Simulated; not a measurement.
# CaMnO3: a trial structure relaxed, part 3 of 3

Where does CaMnO3 go from the start given, structure listed in a database for this formula (Pm-3m, No. 221)?

DFT PBE, scalar-relativistic, plane waves, PAW. Earlier steps stand in the parts before.

### Step 4. Full relaxation

input.yaml

```yaml
crystal:
  lattice:
    - [3.7708331788, 0.0, 0.0]
    - [0.0, 3.7708331788, 0.0]
    - [0.0, 0.0, 3.7708331788]
  atoms:
    - { symbol: Ca, position: [0.5, 0.5, 0.5] }
    - { symbol: Mn, position: [0.0, 0.0, 0.0], spin: 2.61 }
    - { symbol: O, position: [0.5, 0.0, 0.0] }
    - { symbol: O, position: [0.0, 0.5, 0.0] }
    - { symbol: O, position: [0.0, 0.0, 0.5] }
basis:
  ecutwfc: 420
kpoints:
  mp_grid: { grid: [10, 10, 10] }
hamiltonian:
  xc: pbe
scf:
  occupations: { method: gaussian, width: 0.1 }
output:
  forces: true
  stress: true
  eigenvalues: true
  populations: true
magnetization:
  spin_polarized: true
relax:
  adjacent_minimum: "off"
  f_tol: 0.01
  max_steps: 80
  cell: { stress_tol: 0.05 }
```

Command:

```sh
$ dft run input.yaml --threads 1 --pin off --max-ram 2560MiB --backend cpu --events-out ev --progress --plain --runs-dir out
```

What it wrote:

```text
Warning: RAYON_NUM_THREADS=1 ignored (pool sized by the plan → 1); use --threads N
Engine: dft, aarch64-unknown-linux-gnu
Pseudopotentials: kind: paw
Pseudopotential: Ca, paw, valence charge 10, recommended cutoff 420 eV (normal), Ca.paw
Pseudopotential: Mn, paw, valence charge 15, recommended cutoff 420 eV (normal), Mn.paw
Pseudopotential: O, paw, valence charge 6, recommended cutoff 420 eV (normal), O.paw
Functional definition: PBE
  parameter kappa = 0.804
  parameter beta = 0.06672455060314922
  exchange = pbe_x(kappa = kappa, mu = beta*pi^2/3)
  correlation = pbe_c(beta = beta)
Crystal: 5 atoms, lattice volume = 53.618 Å³
Basis set: ecut = 420 eV, 1021 PW (Γ), exchange–correlation on 54×54×54 points (8 copies of the dense FFT grid, shifted against one another)
Bands: 28, of which v1, the nominal top of the filled ones, is band 22 counted from 1 (21 counted from 0)
Symmetry: 48 space group operations
Space group: Pm-3m (ITA 221), of the structure as read, at distance tolerance 3.8e-5 Å
Magnetic group: BNS 221.92 (UNI 1594), of the structure as read, at distance tolerance 3.8e-5 Å
k-points: 56 of 1000
Non-local potential: Ca, projectors of the file, l = 0: 3, l = 1: 2, l = 2: 2
Non-local potential: Mn, projectors of the file, l = 0: 3, l = 1: 2, l = 2: 3, l = 3: 1
Non-local potential: O, projectors of the file, l = 0: 2, l = 1: 2, l = 2: 1
PAW form: soft (Blöchl's): semilocal exchange-correlation on the pseudo side does not see the compensation charge
PAW one-centre angular grid: Ca, 110 points (default); XC on 64 Gauss nodes
PAW one-centre angular grid: Mn, 590 points (default); XC on 64 Gauss nodes
PAW one-centre angular grid: O, 110 points (default); XC on 64 Gauss nodes
Initial density: superposition of atomic densities (chi_scale 0.1, normalization cell, long waves kept (reshape's long-wave potential 0.00 eV rms))
Starting moments: Σ|m| = 2.61 μB on 1 of 5 sites
Initial wavefunctions: pseudopotential atomic-orbital guess
Functional: x = pbe(κ = 0.804, μ = 0.2195149727645171), c = pbe(β = 0.06672455060314922)
SCF iter   1: F=—  HF=-7421.960700 eV  |F-HF|=—  |Δ(HF+E_count)|=         —  Δρ=5.59e-2 (↑5.59e-2 ↓3.80e-2)  dr2=1.88e0  dr2_m=5.63e-1  M=2.998 μB ∫|m|=3.100 μB  β_m=0.30  ethr=3.10e-3  ⟨swp⟩=6.8  Hψ=14229  notcnv=0
Mixer restart at iter 1: flushing history
preconditioner: auto → Kerker (q_TF=auto, 2.630 Å⁻¹)  [metal: Δε(μ)=0.026 eV  Ē_g=12.694 eV  σ=0.100 eV  W_gap=0.14  n_scr=18 (ndim 8)  ℏωp=29.1 eV  f_vac=0.000  D(μ)=1.29/eV (n_scr^D=6)]
spin=Collinear: Kerker preconditioning applied to the charge; magnetization (m = ρ↑ − ρ↓) channel mixes plain (no charge-response kernel on spin).
SCF iter   2: F=—  HF=-7421.656544 eV  |F-HF|=—  |Δ(HF+E_count)|=   3.04e-1  Δρ=3.96e-2 (↑3.96e-2 ↓2.61e-2)  dr2=9.19e-1  dr2_m=2.92e-1  M=3.000 μB ∫|m|=3.108 μB  β_m=0.64  ethr=3.10e-3  ⟨swp⟩=2.0  Hψ=4509  notcnv=0  defer=230
SCF iter   3: F=—  HF=-7421.628700 eV  |F-HF|=—  |Δ(HF+E_count)|=   2.78e-2  Δρ=7.32e-3 (↑6.92e-3 ↓7.32e-3)  dr2=9.99e-2  dr2_m=1.94e-3  M=3.003 μB ∫|m|=3.131 μB  β_m=0.67  ethr=2.14e-3  ⟨swp⟩=2.9  Hψ=5844  notcnv=0  defer=230
SCF iter   4: F=—  HF=-7421.648859 eV  |F-HF|=—  |Δ(HF+E_count)|=         —  Δρ=4.80e-3 (↑4.80e-3 ↓3.08e-3)  dr2=1.58e-2  dr2_m=3.02e-3  M=3.001 μB ∫|m|=3.118 μB  β_m=0.67  ethr=2.32e-4  ⟨swp⟩=2.6  Hψ=6400  notcnv=0  defer=224
Mixer restart at iter 4: flushing history
SCF iter   5: F=—  HF=-7421.648982 eV  |F-HF|=—  |Δ(HF+E_count)|=   1.23e-4  Δρ=2.50e-3 (↑1.67e-3 ↓2.50e-3)  dr2=8.97e-3  dr2_m=4.08e-4  M=3.002 μB ∫|m|=3.119 μB  β_m=0.80  ethr=3.69e-5  ⟨swp⟩=2.4  Hψ=5354  notcnv=0  defer=224
SCF iter   6: F=—  HF=-7421.649475 eV  |F-HF|=—  |Δ(HF+E_count)|=         —  Δρ=1.92e-3 (↑1.92e-3 ↓9.79e-4)  dr2=2.63e-3  dr2_m=2.59e-4  M=3.001 μB ∫|m|=3.114 μB  β_m=0.80  ethr=2.09e-5  ⟨swp⟩=2.3  Hψ=5170  notcnv=0  defer=224
Mixer restart at iter 6: flushing history
SCF iter   7: F=—  HF=-7421.650121 eV  |F-HF|=—  |Δ(HF+E_count)|=   6.46e-4  Δρ=6.64e-4 (↑6.64e-4 ↓6.17e-4)  dr2=8.19e-4  dr2_m=8.18e-6  M=3.001 μB ∫|m|=3.115 μB  β_m=0.77  ethr=6.12e-6  ⟨swp⟩=2.0  Hψ=5816  notcnv=0  defer=224
SCF iter   8: F=—  HF=-7421.650144 eV  |F-HF|=—  |Δ(HF+E_count)|=   2.25e-5  Δρ=5.51e-4 (↑5.51e-4 ↓3.68e-4)  dr2=3.26e-4  dr2_m=7.64e-6  M=3.001 μB ∫|m|=3.114 μB  β_m=0.84  ethr=1.90e-6  ⟨swp⟩=2.0  Hψ=5718  notcnv=0  defer=224
SCF iter   9: F=—  HF=-7421.650294 eV  |F-HF|=—  |Δ(HF+E_count)|=   1.51e-4  Δρ=8.02e-5 (↑6.54e-5 ↓8.02e-5)  dr2=9.03e-6  dr2_m=4.33e-7  M=3.001 μB ∫|m|=3.114 μB  β_m=0.92  ethr=7.59e-7  ⟨swp⟩=2.2  Hψ=5493  notcnv=0  defer=224
SCF iter  10: F=—  HF=-7421.649579 eV  |F-HF|=—  |Δ(HF+E_count)|=   7.15e-4  Δρ=5.72e-5 (↑5.72e-5 ↓4.13e-5)  dr2=3.93e-6  dr2_m=7.22e-8  M=3.001 μB ∫|m|=3.114 μB  β_m=0.96  ethr=2.10e-8  ⟨swp⟩=2.0  Hψ=5559  notcnv=0  defer=224
SCF iter  11: F=—  HF=-7421.649580 eV  |F-HF|=—  |Δ(HF+E_count)|=   1.23e-6  Δρ=2.95e-5 (↑2.95e-5 ↓2.19e-5)  dr2=1.28e-6  dr2_m=1.50e-8  M=3.001 μB ∫|m|=3.114 μB  β_m=0.98  ethr=9.15e-9  ⟨swp⟩=2.0  Hψ=4156  notcnv=0  defer=224
SCF iter  12: F=—  HF=-7421.649580 eV  |F-HF|=—  |Δ(HF+E_count)|=   1.41e-7  Δρ=1.27e-5 (↑1.27e-5 ↓1.25e-5)  dr2=2.52e-7  dr2_m=2.93e-9  M=3.001 μB ∫|m|=3.114 μB  β_m=0.99  ethr=2.98e-9  ⟨swp⟩=2.0  Hψ=5408  notcnv=0  defer=224
SCF iter  13: F=—  HF=-7421.649580 eV  |F-HF|=—  |Δ(HF+E_count)|=   3.29e-8  Δρ=4.59e-6 (↑3.23e-6 ↓4.59e-6)  dr2=2.63e-8  dr2_m=5.06e-10  M=3.001 μB ∫|m|=3.114 μB  β_m=0.99  ethr=5.87e-10  ⟨swp⟩=1.7  Hψ=3940  notcnv=0  defer=224
SCF iter  14: F=-7421.649580 eV  HF=-7421.649580 eV  |F-HF|=1.08e-9  |Δ(HF+E_count)|=   4.60e-9  Δρ=6.73e-7 (↑6.73e-7 ↓6.46e-7)  dr2=1.30e-9  dr2_m=4.38e-12  M=3.001 μB ∫|m|=3.114 μB  ethr=6.12e-11  ⟨swp⟩=7.3  Hψ=13078  notcnv=0
SCF 1 converged in 14 iterations: F = -7421.649580 eV  dr2 = 1.30e-9
relax step   1: F+E_penalty+E_count = -7421.64958011 eV  Δ(F+E_penalty+E_count) = +0.000e0 eV  max|allowed force component| = 9.309e-29 eV/Å  Δτ_max = 0.0000 Å  P = -0.658 GPa  Ω = 53.618 Å³  (14 SCF iters, dr2 threshold 1.00e-7 eV, accepted)
[... 15 lines left out ...]
relax step   2: F+E_penalty+E_count = -7421.65048086 eV  Δ(F+E_penalty+E_count) = -9.007e-4 eV  max|allowed force component| = 4.224e-30 eV/Å  Δτ_max = 0.0000 Å  P = -0.222 GPa  Ω = 53.491 Å³  energy of the carried Pulay correction = +5.500e-4 eV  (7 SCF iters, dr2 threshold 5.00e-7 eV, accepted)
[... 12 lines left out ...]
relax step   3: F+E_penalty+E_count = -7421.65080591 eV  Δ(F+E_penalty+E_count) = -3.250e-4 eV  max|allowed force component| = 1.003e-29 eV/Å  Δτ_max = 0.0000 Å  P = +0.002 GPa  Ω = 53.426 Å³  energy of the carried Pulay correction = +8.305e-4 eV  (7 SCF iters, dr2 threshold 1.24e-7 eV, accepted)
[... 14 lines left out ...]
relax step   4: F+E_penalty+E_count = -7421.64986180 eV  Δ(F+E_penalty+E_count) = +9.441e-4 eV  max|allowed force component| = 3.872e-30 eV/Å  Δτ_max = 0.0000 Å  P = -0.025 GPa  Ω = 53.426 Å³  stress off target by 2.53e-2 GPa  SCF on the basis re-selected at this cell (its energy is not comparable with the rows above)  (8 SCF iters)
basis re-selected at this cell: Δ(F+E_penalty+E_count) = +9.441e-4 eV, ΔP = -0.027 GPa vs the last step (what re-selecting the basis moved, of the pressure what is left beyond the Pulay correction that the steps carried, after the strain that the cell walked since its last selection, with what the two solves' SCF thresholds leave and, on support functions, any second-order correction that the steps lacked; it is no measure of the basis error at this ecutwfc). This SCF's stress stands 2.53e-2 GPa from its target on what of the cell is left free (relax.cell.stress_tol is 5.00e-2 GPa) and its largest allowed force component is 3.87e-30 eV/Å (relax.f_tol is 1.00e-2 eV/Å): within both
SCF converged after 8 iterations
Magnetization: 3.0008 μB (23.0004 up, 19.9996 down)
Absolute magnetization: 3.1252 μB (∫|ρ↑−ρ↓|, with the PAW one-centre terms)
Spin contamination: 0.0346 ħ² per cell (⟨S²⟩ above its minimum at these occupations)
Per-site moments (μB) at R_I (Å): [(0.01219751955222421, 1.0985648246769963), (2.321189771458544, 0.7768026371021147), (0.08700693458363991, 0.7768026371021147), (0.08700693458363996, 0.7768026371021147), (0.08700693458364031, 0.7768026371021147)]
Free energy (F): -7421.649862 eV
Harris-Foulkes:  -7421.649862 eV  (|F-HF|=1.27e-11)
Internal energy: -7421.646134 eV  (E = F + TS)
E sigma→0 (E₀):  -7421.647998 eV
Entropy (-TS):   -0.003727 eV (-0.745 meV/atom)
Fermi energy:    10.322902 eV
--- Per-component energies (eV) ---
  E_band       = -375.612037
  E_kinetic    = 1105.359373
  E_local      = -3778.748050  (includes V_loc(G=0)·N_el)
  E_nonlocal   = 444.221483
  E_hartree    = 1457.290812
  E_xc         = -473.864943
  E_vxc        = -601.374486  (∫ρ·V_xc dr)
  E_paw        = -2627.025178  (= ΣΔE_a)
  E_vpaw       = -459.659244  (= ΣTr[D̂ρ^β])
  E_aug_tail   = 0.007394  (compensation charges beyond the density's cutoff)
  E_ewald      = -3548.887026
  E_smearing   = -0.003727  (= −TS)
  E_closure    = 0.000000  (closes the sum)
  Σ components = -7421.649862   (vs F -7421.649862, Δ=0.00e0)
--- Forces (eV/Å), atoms counted from 1 ---
  atom   1  Ca    -0.00000000     0.00000000    -0.00000000
  atom   2  Mn     0.00000000     0.00000000    -0.00000000
  atom   3  O      0.00000000     0.00000000    -0.00000000
  atom   4  O      0.00000000     0.00000000    -0.00000000
  atom   5  O      0.00000000     0.00000000    -0.00000000
  max |Σ_I F_I| component: 5.32e-30 eV/Å
--- Stress (GPa, compression-positive) ---
       -0.025252      -0.000000       0.000000
       -0.000000      -0.025252       0.000000
       -0.000000       0.000000      -0.025252
  P = ⅓ Tr σ = -0.0253 GPa (-0.253 kbar)
--- Band table (eV; the first three rows and the last of 112) ---
  k-point 0 ↑: bands = ["-71.1270", "-39.8237", "-39.8237", "-39.8237", "-28.8231", "-9.7935", "-9.7935", "-9.7935", "-8.4300", "-6.8134", "-6.8134", "5.8475", "5.8475", "5.8475", "7.7683", "7.7683", "7.7683", "8.6498", "8.6498", "8.6498", "9.3154", "9.3154", "9.3154", "10.0978", "10.0978", "15.0650", "15.0650", "16.0945"]
[... 3 lines left out ...]
--- Relaxed structure (3 steps of the walk, 3 accepted, 1 SCFs on fresh bases) ---
  F+E_penalty+E_count = -7421.64986180 eV   max|allowed force component| = 3.872e-30 eV/Å   (the final SCF, on the basis selected at the relaxed cell)
  cell:  # Å, volume = 53.4257 Å³
    - [3.7663158162526775, -9.629649721936178e-35, -3.209883240645393e-35]
    - [-1.6049416203226964e-34, 3.7663158162526775, 3.209883240645393e-35]
    - [-3.209883240645393e-35, 3.209883240645393e-35, 3.7663158162526775]
  atoms:
    - { symbol: Ca, position: [0.5, 0.5, 0.5] }
    - { symbol: Mn, position: [-4.7243808306605484e-35, 5.958678525171359e-36, 1.9152895259451028e-36] }
    - { symbol: O, position: [0.5, 5.9586785251384524e-36, -1.2768596839621122e-36] }
    - { symbol: O, position: [8.086777998398703e-36, 0.5, -2.340909420605591e-36] }
    - { symbol: O, position: [1.6599175891490417e-35, 5.958678525177166e-36, 0.5] }
--- Löwdin populations: 5 sites ---
  site symbol       q [e]    m [muB]
     0     Ca      8.2999     0.0168
     1     Mn     13.7071     2.5451
     2      O      6.8784     0.1353
     3      O      6.8784     0.1353
     4      O      6.8784     0.1353
  spilling = 0.008326 (of n_electrons = 43.000000)
```

Wall time 42 s (1 thread of Arm Neoverse V2, shared host); peak memory 0.43 GiB.

Relaxation path:

| step | E - E(step 1) (eV/cell) | largest force component (eV/Å) | pressure (GPa) | volume (Å³) |
| --- | --- | --- | --- | --- |
| 1 | 0.0000 | 0.0000 | -0.66 | 53.62 |
| 2 | -0.0009 | 0.0000 | -0.22 | 53.49 |
| 3 | -0.0012 | 0.0000 | 0.00 | 53.43 |
| 4 | -0.0003 | 0.0000 | -0.03 | 53.43 |

Step 1 is the start. Step 4 repeats the geometry before it on a plane-wave basis chosen anew for that cell, so its energy need not be comparable with the rows above.

|  | before | after | change |
| --- | --- | --- | --- |
| a (Å) | 3.771 | 3.766 | -0.1 % |
| b (Å) | 3.771 | 3.766 | -0.1 % |
| c (Å) | 3.771 | 3.766 | -0.1 % |
| volume (Å³/atom) | 10.72 | 10.69 | -0.4 % |
| shortest distance (Å) | 1.885 | 1.883 | -0.1 % |
| space group (0.01 Å) | Pm-3m | Pm-3m | same |

The run keeps the 48 symmetry operations of the start, so it could not have lowered the symmetry.

Site by site:

```tsv
atom	moment in the atom's sphere (μB)	Löwdin electrons
Ca1	0.01	8.30
Mn2	2.32	13.71
O3	0.09	6.88
O4	0.09	6.88
O5	0.09	6.88
```

The Löwdin counts miss 0.36 of the 43 electrons, which the atomic orbitals do not span, so they are no charges.

### Step 5. Results

This closing draws on all 3 parts. Changes of volume or cell count from the first structure of part 1.

Formation energies count from the elements, computed with the same settings in runs not shown here.

```
                          quantity                                                                      value
                              cell  a = 3.766 Å, b = 3.766 Å, c = 3.766 Å, α = 90.00°, β = 90.00°, γ = 90.00°
                       space group                                                            Pm-3m (No. 221)
                            volume                                                              10.69 Å³/atom
                   gap on the mesh                                                               none (metal)
formation energy from the elements                                                             -2.204 eV/atom
                    largest moment                                                                    2.32 μB
```

The space group stayed Pm-3m, and from the first guess the volume went from 10.99 to 10.69 Å³/atom. With -2.20 eV/atom it lies under the elements, which doesn't yet make it stable against other compounds of them. With one magnetic atom in the cell only ferromagnetic order fits, and no U was applied, so an antiferromagnetic state was not tested. Without a U such compounds often come out metallic though many are antiferromagnetic insulators.
